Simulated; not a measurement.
Crystal: TiWC2.

```
CELL_PARAMETERS angstrom
1.53442 0.88590 5.05550
-1.53442 0.88590 5.05550
0.00000 -1.77180 5.05550
ATOMIC_POSITIONS crystal
W 0.00000 0.00000 0.00000
Ti 0.50000 0.50000 0.50000
C 0.75063 0.75063 0.75063
C 0.24937 0.24937 0.24937
```

The cell comes from a database or a generator and needn't be the stable form of this composition.

```yaml
Program: an electronic-structure code
Task: single point
Functional: PBEsol
Potentials_or_basis: built-in PAW
Cutoff: "420 eV (not typed: the program's choice for these potentials)"
k_mesh: 10 × 10 × 10
Occupations: fermi-dirac, width 0.05 eV
Spin: no spin polarisation
```

On this cell: pressure -9.3 GPa; largest force 0.058 eV/Å; band gap on the k mesh none (metal or under the smearing width).

The same run follows on a disturbed copy (atoms moved at random, drawn with an rms of 0.05 Å):

```
W Ti C
1.0
     1.53442    0.88590    5.05550
    -1.53442    0.88590    5.05550
     0.00000   -1.77180    5.05550
W Ti C
1 1 2
Direct
  0.01100 0.98329 0.99824
  0.49139 0.51039 0.48865
  0.78465 0.72663 0.74080
  0.24534 0.24358 0.26871
```

Problem. What does the disturbed cell give?

Solution. The energy (extrapolated to zero smearing) moves by +34.2 meV/atom; pressure -6.8 GPa; largest force 1.457 eV/Å; band gap on the k mesh none (metal or under the smearing width).

Forces on the atoms (eV/Å):
```
W    0.196 -0.223  1.053
Ti   0.622 -0.103  0.573
C   -1.133 -0.401 -0.404
C    0.315  0.728 -1.223
```

Stress tensor (GPa, compression positive):
```
-7.54 -0.53 -0.38
-0.53 -5.86 -1.18
-0.38 -1.18 -6.93
```

Caveats: the PAW data sets come from PBE, with cores solved anew for the run's functional, which leaves a small shift of forces and pressure.

Time and hardware: of two timed runs behind this (PBEsol single point; inputs of 4 atoms), the shorter needed 4.9 s of wall time and the longer 24 s, on one thread of Intel Xeon at 2.3 GHz. Launch command: `dft run input.yaml --threads 1 --pin off --max-ram 3584MiB --backend cpu --events-out ev --progress --plain --runs-dir out`. The hosts were shared with other jobs. The program was a development build.
